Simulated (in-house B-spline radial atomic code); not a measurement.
# Fm²⁰⁺: excited configurations

Aim: the energies of several excited configurations of Fm²⁰⁺ above a reference configuration, each from its own self-consistent run.

Program: in-house B-spline radial atomic code version 1. Level of theory: Dirac-Hartree-Fock, average of configuration, Fermi nucleus, basis-set limit. These are calculated values, not measurements, unless marked.

## Step 1: The atom as given

* element: fermium (Z = 100)
* charge: +20
* electrons: 80
* configuration: [Xe] 4f14 5d10 6s2
* Hamiltonian: Dirac-Coulomb
* nucleus: Fermi, rms radius 5.885 fm

Outer shells as boxes (Hund's rule):

[Xe] 4f14 5d10 6s2
```
[Xe] core
4f [↑↓][↑↓][↑↓][↑↓][↑↓][↑↓][↑↓]
5d [↑↓][↑↓][↑↓][↑↓][↑↓]
6s [↑↓]
```

The run's settings:

```ini
Z = 100
electrons = 80.0
configuration = [Xe] 4f14 5d10 6s2
hamiltonian = dirac
method = hf
spin_polarised = False
nucleus = fermi
rms_radius = 5.885171946257791
mass_number = 257
atomic_mass = 257.095105419
speed_of_light = 137.035999084
```

This reference run was done before. Its total energy is -34737.016655 hartree, and its levels are (the highest eight at most):

```
orbital  occupation  energy (eV)  <r> (bohr)
  4f5/2           6     -1069.46      0.2997
  4f7/2           8     -1050.59      0.3048
  5s1/2           2      -910.46      0.5595
  5p1/2           2      -823.10      0.5744
  5p3/2           4      -717.96      0.6411
  5d3/2           4      -583.36      0.6787
  5d5/2           6      -566.29      0.6992
  6s1/2           2      -430.93       1.026
```

## Step 2: Run with [Xe] 4f14 5d9 6s2 6d1

Settings: those of step 1 with these lines changed.

```diff
@@ -2,3 +2,3 @@
 electrons = 80.0
-configuration = [Xe] 4f14 5d10 6s2
+configuration = [Xe] 4f14 5d9 6s2 6d1
 hamiltonian = dirac
```

Results of the run (chosen fields of its result record, rounded):

```text
status: converged
iterations: 9
energy [hartree]: {"total": -34727.4516234, "kinetic": 44703.8955843, "nuclear": -90284.3226887, "coulomb": 11376.9776725, "exact_exchange": -524.002191602}
breit [hartree]: {"gaunt": 57.19836, "retardation": -5.960665, "frequency_dependence": -1.507481}
qed [hartree]: {"self_energy": 49.24988, "uehling": -14.0908, "wichmann_kroll": 0.8183598}
recoil [hartree]: 0.04030321
total_with_corrections [hartree]: -34641.703662
orbitals [hartree, bohr; first row names the columns]:
  - ["name", "occ", "eps", "<r>"]
  - ["1s1/2", 2.0, -5273.7021, 0.012005]
  - ["2s1/2", 2.0, -1039.2736, 0.049465]
  - ["2p1/2", 2.0, -1004.8874, 0.039568]
  - ["2p3/2", 4.0, -789.86507, 0.050916]
  - ["3s1/2", 2.0, -285.55632, 0.12927]
  - ["3p1/2", 2.0, -269.8062, 0.12089]
  - ["3p3/2", 4.0, -218.71569, 0.14108]
  - ["3d3/2", 4.0, -194.43869, 0.12122]
  - ["3d5/2", 6.0, -184.69399, 0.12703]
  - ["4s1/2", 2.0, -90.491142, 0.27842]
  - ["4p1/2", 2.0, -83.143729, 0.27554]
  - ["4p3/2", 4.0, -69.041694, 0.31264]
  - ["4d3/2", 4.0, -57.522108, 0.30649]
  - ["4d5/2", 6.0, -54.998735, 0.31724]
  - ["5s1/2", 2.0, -33.867179, 0.55787]
  - ["5p1/2", 2.0, -30.633321, 0.57226]
  - ["5p3/2", 4.0, -26.731096, 0.63827]
  - ["4f5/2", 6.0, -39.819137, 0.29944]
  - ["4f7/2", 8.0, -39.124784, 0.30451]
  - ["5d3/2", 3.6, -21.810448, 0.67424]
  - ["5d5/2", 5.4, -21.175158, 0.69425]
  - ["6s1/2", 2.0, -16.055656, 1.0193]
  - ["6d3/2", 0.4, -11.585033, 1.2682]
  - ["6d5/2", 0.6, -11.364422, 1.2942]
sum_r [bohr^k]: {"-1": 903.139, "1": 26.75004, "2": 15.91796}
energy_minus_base [hartree]: 9.56503147
energy_minus_base_with_corrections [hartree]: 9.55958858
```

It took 1.1 s on 1 thread, shared host.

energy_minus_base is the energy less that of the reference run.

## Step 3: Configuration [Xe] 4f14 5d10 6s1 10f1

Settings: those of step 2 with these lines changed.

```diff
@@ -2,3 +2,3 @@
 electrons = 80.0
-configuration = [Xe] 4f14 5d9 6s2 6d1
+configuration = [Xe] 4f14 5d10 6s1 10f1
 hamiltonian = dirac
```

Result record:

```text
status: converged
iterations: 9
energy [hartree]: {"total": -34723.9184625, "kinetic": 44694.9446957, "nuclear": -90249.7288072, "coulomb": 11355.774567, "exact_exchange": -524.908918037}
breit [hartree]: {"gaunt": 57.19073, "retardation": -5.960108, "frequency_dependence": -1.507808}
qed [hartree]: {"self_energy": 49.22833, "uehling": -14.08432, "wichmann_kroll": 0.8180098}
recoil [hartree]: 0.04028819
total_with_corrections [hartree]: -34638.1933435
orbitals [hartree, bohr; first row names the columns]:
  - ["name", "occ", "eps", "<r>"]
  - ["1s1/2", 2.0, -5273.973, 0.012005]
  - ["2s1/2", 2.0, -1039.507, 0.049465]
  - ["2p1/2", 2.0, -1005.1315, 0.039568]
  - ["2p3/2", 4.0, -790.10464, 0.050916]
  - ["3s1/2", 2.0, -285.79425, 0.12928]
  - ["3p1/2", 2.0, -270.0504, 0.12089]
  - ["3p3/2", 4.0, -218.96252, 0.14108]
  - ["3d3/2", 4.0, -194.68528, 0.12122]
  - ["3d5/2", 6.0, -184.94122, 0.12703]
  - ["4s1/2", 2.0, -90.742927, 0.27849]
  - ["4p1/2", 2.0, -83.406402, 0.27556]
  - ["4p3/2", 4.0, -69.305826, 0.31267]
  - ["4d3/2", 4.0, -57.79294, 0.30618]
  - ["4d5/2", 6.0, -55.270169, 0.3169]
  - ["5s1/2", 2.0, -34.173508, 0.55994]
  - ["5p1/2", 2.0, -30.978589, 0.57346]
  - ["5p3/2", 4.0, -27.097299, 0.63914]
  - ["4f5/2", 6.0, -40.085438, 0.29957]
  - ["4f7/2", 8.0, -39.391423, 0.30464]
  - ["5d3/2", 4.0, -22.144615, 0.67614]
  - ["5d5/2", 6.0, -21.51121, 0.69623]
  - ["6s1/2", 1.0, -16.459587, 1.0175]
  - ["10f5/2", 0.42857, -2.7308689, 5.5015]
  - ["10f7/2", 0.57143, -2.7223588, 5.5193]
sum_r [bohr^k]: {"-1": 902.7929, "1": 30.67137, "2": 47.52092}
energy_minus_base [hartree]: 13.0981923
energy_minus_base_with_corrections [hartree]: 13.0699071
```

Run time: 1.2 s. Hardware: 1 thread, shared host.

Radial density 4πr²n(r) and radial functions P(r) = rR(r):

```
r (bohr)      4πr²n    6s1/2   10f7/2
 0.00180      70.11   0.1586   0.0000
 0.00294      109.6   0.1881   0.0000
 0.00478      148.2   0.1948   0.0000
 0.00780      163.4   0.1474   0.0000
  0.0127      146.7   0.0128   0.0002
  0.0207      150.6  -0.1894   0.0010
  0.0338      195.6  -0.2846   0.0050
  0.0550      169.9  -0.0038   0.0213
  0.0897      186.4   0.3992   0.0703
   0.146      150.0  -0.0483   0.1519
   0.238      143.7  -0.5183   0.1450
   0.388      76.17   0.6091  -0.1032
   0.633      43.21   0.0561  -0.1909
    1.03      8.256  -1.2575   0.2681
    1.68     0.2266  -0.3520  -0.2640
    2.74     0.1329  -0.0066   0.3631
    4.46     0.1212   0.0000  -0.3518
    7.27     0.2004   0.0000   0.4500
    11.9  8.020e-06   0.0000   0.0029
    19.3  3.103e-09   0.0000  -0.0001
```

Clear maxima of the radial density (full grid of the record): 0.0078, 0.034, 0.11, 0.24, 2.7, 5.7 bohr.

## Step 4: Configuration [Kr] 4d9 4f14 5s2 5p6 5d10 6s2 8d1

Settings: those of step 3 with these lines changed.

```diff
@@ -2,3 +2,3 @@
 electrons = 80.0
-configuration = [Xe] 4f14 5d10 6s1 10f1
+configuration = [Kr] 4d9 4f14 5s2 5p6 5d10 6s2 8d1
 hamiltonian = dirac
```

Result record:

```text
status: converged
iterations: 9
energy [hartree]: {"total": -34687.1464256, "kinetic": 44664.8095933, "nuclear": -90109.7343999, "coulomb": 11277.9247008, "exact_exchange": -520.146319796}
breit [hartree]: {"gaunt": 57.13592, "retardation": -5.952212, "frequency_dependence": -1.508027}
qed [hartree]: {"self_energy": 49.25768, "uehling": -14.09319, "wichmann_kroll": 0.8184969}
recoil [hartree]: 0.04031482
total_with_corrections [hartree]: -34601.4474371
orbitals [hartree, bohr; first row names the columns]:
  - ["name", "occ", "eps", "<r>"]
  - ["1s1/2", 2.0, -5275.4834, 0.012005]
  - ["2s1/2", 2.0, -1041.0336, 0.049462]
  - ["2p1/2", 2.0, -1006.6583, 0.039566]
  - ["2p3/2", 4.0, -791.6172, 0.050911]
  - ["3s1/2", 2.0, -287.13016, 0.12923]
  - ["3p1/2", 2.0, -271.39501, 0.12085]
  - ["3p3/2", 4.0, -220.26776, 0.14101]
  - ["3d3/2", 4.0, -196.01928, 0.12127]
  - ["3d5/2", 6.0, -186.26372, 0.12709]
  - ["4s1/2", 2.0, -91.715091, 0.27782]
  - ["4p1/2", 2.0, -84.340632, 0.27486]
  - ["4p3/2", 4.0, -70.153722, 0.3117]
  - ["4d3/2", 3.6, -58.743789, 0.30639]
  - ["4d5/2", 5.4, -56.200389, 0.3171]
  - ["4f5/2", 6.0, -41.022054, 0.29736]
  - ["4f7/2", 8.0, -40.319826, 0.30232]
  - ["5s1/2", 2.0, -34.638452, 0.55456]
  - ["5p1/2", 2.0, -31.402195, 0.56846]
  - ["5p3/2", 4.0, -27.428285, 0.6335]
  - ["5d3/2", 4.0, -22.426572, 0.66662]
  - ["5d5/2", 6.0, -21.773217, 0.68629]
  - ["6s1/2", 2.0, -16.471483, 1.0091]
  - ["8d3/2", 0.4, -5.3473251, 2.838]
  - ["8d5/2", 0.6, -5.2816311, 2.8745]
sum_r [bohr^k]: {"-1": 901.3932, "1": 28.5301, "2": 23.39005}
energy_minus_base [hartree]: 49.8702293
energy_minus_base_with_corrections [hartree]: 49.8158135
```

It took 1.2 s on 1 thread, shared host.

## Step 5: Configuration [Xe] 4f14 5d9 6s2 7f1

Settings: those of step 4 with these lines changed.

```diff
@@ -2,3 +2,3 @@
 electrons = 80.0
-configuration = [Kr] 4d9 4f14 5s2 5p6 5d10 6s2 8d1
+configuration = [Xe] 4f14 5d9 6s2 7f1
 hamiltonian = dirac
```

Result record:

```text
status: converged
iterations: 9
energy [hartree]: {"total": -34722.2208354, "kinetic": 44698.6664802, "nuclear": -90248.342612, "coulomb": 11351.2517955, "exact_exchange": -523.796498983}
breit [hartree]: {"gaunt": 57.19256, "retardation": -5.959656, "frequency_dependence": -1.507479}
qed [hartree]: {"self_energy": 49.25062, "uehling": -14.09107, "wichmann_kroll": 0.8183749}
recoil [hartree]: 0.04029666
total_with_corrections [hartree]: -34636.4771954
orbitals [hartree, bohr; first row names the columns]:
  - ["name", "occ", "eps", "<r>"]
  - ["1s1/2", 2.0, -5274.0654, 0.012005]
  - ["2s1/2", 2.0, -1039.6317, 0.049465]
  - ["2p1/2", 2.0, -1005.2473, 0.039568]
  - ["2p3/2", 4.0, -790.22222, 0.050915]
  - ["3s1/2", 2.0, -285.89511, 0.12927]
  - ["3p1/2", 2.0, -270.14641, 0.12089]
  - ["3p3/2", 4.0, -219.05301, 0.14107]
  - ["3d3/2", 4.0, -194.77888, 0.12122]
  - ["3d5/2", 6.0, -185.03316, 0.12702]
  - ["4s1/2", 2.0, -90.817198, 0.27841]
  - ["4p1/2", 2.0, -83.469393, 0.27553]
  - ["4p3/2", 4.0, -69.365547, 0.31261]
  - ["4d3/2", 4.0, -57.844905, 0.30647]
  - ["4d5/2", 6.0, -55.320851, 0.31721]
  - ["5s1/2", 2.0, -34.169406, 0.55765]
  - ["5p1/2", 2.0, -30.933188, 0.57203]
  - ["5p3/2", 4.0, -27.026214, 0.63785]
  - ["4f5/2", 6.0, -40.144138, 0.29936]
  - ["4f7/2", 8.0, -39.449501, 0.30443]
  - ["5d3/2", 3.6, -22.100464, 0.67353]
  - ["5d5/2", 5.4, -21.463329, 0.69343]
  - ["6s1/2", 2.0, -16.29274, 1.015]
  - ["7f5/2", 0.42857, -6.2354036, 2.2696]
  - ["7f7/2", 0.57143, -6.2053637, 2.2816]
sum_r [bohr^k]: {"-1": 902.7792, "1": 27.72293, "2": 19.87224}
energy_minus_base [hartree]: 14.7958195
energy_minus_base_with_corrections [hartree]: 14.7860552
```

Wall time 1.1 s (1 thread, shared host).

## Step 6: Run with [Kr] 4d10 4f14 5s2 5p5 5d10 6s2 9p1

Settings: those of step 5 with these lines changed.

```diff
@@ -2,3 +2,3 @@
 electrons = 80.0
-configuration = [Xe] 4f14 5d9 6s2 7f1
+configuration = [Kr] 4d10 4f14 5s2 5p5 5d10 6s2 9p1
 hamiltonian = dirac
```

Result record:

```text
status: converged
iterations: 9
energy [hartree]: {"total": -34713.82499, "kinetic": 44685.5862449, "nuclear": -90204.387164, "coulomb": 11327.9296664, "exact_exchange": -522.953737235}
breit [hartree]: {"gaunt": 57.15957, "retardation": -5.955087, "frequency_dependence": -1.505017}
qed [hartree]: {"self_energy": 49.24339, "uehling": -14.09012, "wichmann_kroll": 0.8182992}
recoil [hartree]: 0.04031788
total_with_corrections [hartree]: -34628.1136285
orbitals [hartree, bohr; first row names the columns]:
  - ["name", "occ", "eps", "<r>"]
  - ["1s1/2", 2.0, -5274.4703, 0.012005]
  - ["2s1/2", 2.0, -1039.9622, 0.049464]
  - ["2p1/2", 2.0, -1005.5854, 0.039568]
  - ["2p3/2", 4.0, -790.54928, 0.050915]
  - ["3s1/2", 2.0, -286.20873, 0.12927]
  - ["3p1/2", 2.0, -270.45639, 0.12089]
  - ["3p3/2", 4.0, -219.36346, 0.14108]
  - ["3d3/2", 4.0, -195.09682, 0.12121]
  - ["3d5/2", 6.0, -185.35105, 0.12702]
  - ["4s1/2", 2.0, -91.112608, 0.27839]
  - ["4p1/2", 2.0, -83.761911, 0.27571]
  - ["4p3/2", 4.0, -69.652579, 0.31292]
  - ["4d3/2", 4.0, -58.150071, 0.30594]
  - ["4d5/2", 6.0, -55.6255, 0.31665]
  - ["4f5/2", 6.0, -40.446306, 0.2992]
  - ["4f7/2", 8.0, -39.751824, 0.30427]
  - ["5s1/2", 2.0, -34.327372, 0.55704]
  - ["5p1/2", 1.6667, -31.198098, 0.57129]
  - ["5p3/2", 3.3333, -27.29363, 0.63662]
  - ["5d3/2", 4.0, -22.281031, 0.67321]
  - ["5d5/2", 6.0, -21.637963, 0.69297]
  - ["6s1/2", 2.0, -16.466372, 1.0129]
  - ["9p1/2", 0.33333, -4.5598976, 3.432]
  - ["9p3/2", 0.66667, -4.3477854, 3.6008]
sum_r [bohr^k]: {"-1": 902.3396, "1": 29.03948, "2": 28.0919}
energy_minus_base [hartree]: 23.1916649
energy_minus_base_with_corrections [hartree]: 23.1496221
```

It took 1.2 s on 1 thread, shared host.

## Step 7: Energies above the reference

| net move | configuration | energy above the reference (eV) | with Breit, QED, recoil (eV) | largest <r> (bohr) |
| --- | --- | --- | --- | --- |
| 5d → 6d | [Xe] 4f14 5d9 6s2 6d1 | 260.28 | 260.13 | 1.29 |
| 6s → 10f | [Xe] 4f14 5d10 6s1 10f1 | 356.42 | 355.65 | 5.52 |
| 5d → 7f | [Xe] 4f14 5d9 6s2 7f1 | 402.61 | 402.35 | 2.28 |
| 5p → 9p | [Kr] 4d10 4f14 5s2 5p5 5d10 6s2 9p1 | 631.08 | 629.93 | 3.60 |
| 4d → 8d | [Kr] 4d9 4f14 5s2 5p6 5d10 6s2 8d1 | 1357.04 | 1355.56 | 2.87 |

Quantum defects of the promoted electron, δ = n − ζ/√(−2ε) with ζ = 21 and ε its orbital energy in hartree:

| promotion | δ |
| --- | --- |
| 6s → 10f | 1.006 |
| 5d → 7f | 1.045 |
| 5p → 9p | 1.936 |
| 4d → 8d | 1.555 |

What this shows: The energies run from 260.28 eV (5d → 6d) to 1357.04 eV (4d → 8d). Koopmans' estimate of the ionisation threshold is 430.93 eV; 2 configurations exceed it by over 2 % and could autoionise. Two partly filled shells share a symmetry and can mix in the average, which may lower the energy, for: 5d → 6d; 5p → 9p; 4d → 8d. These are averages over configurations, without correlation, not spectroscopic levels.
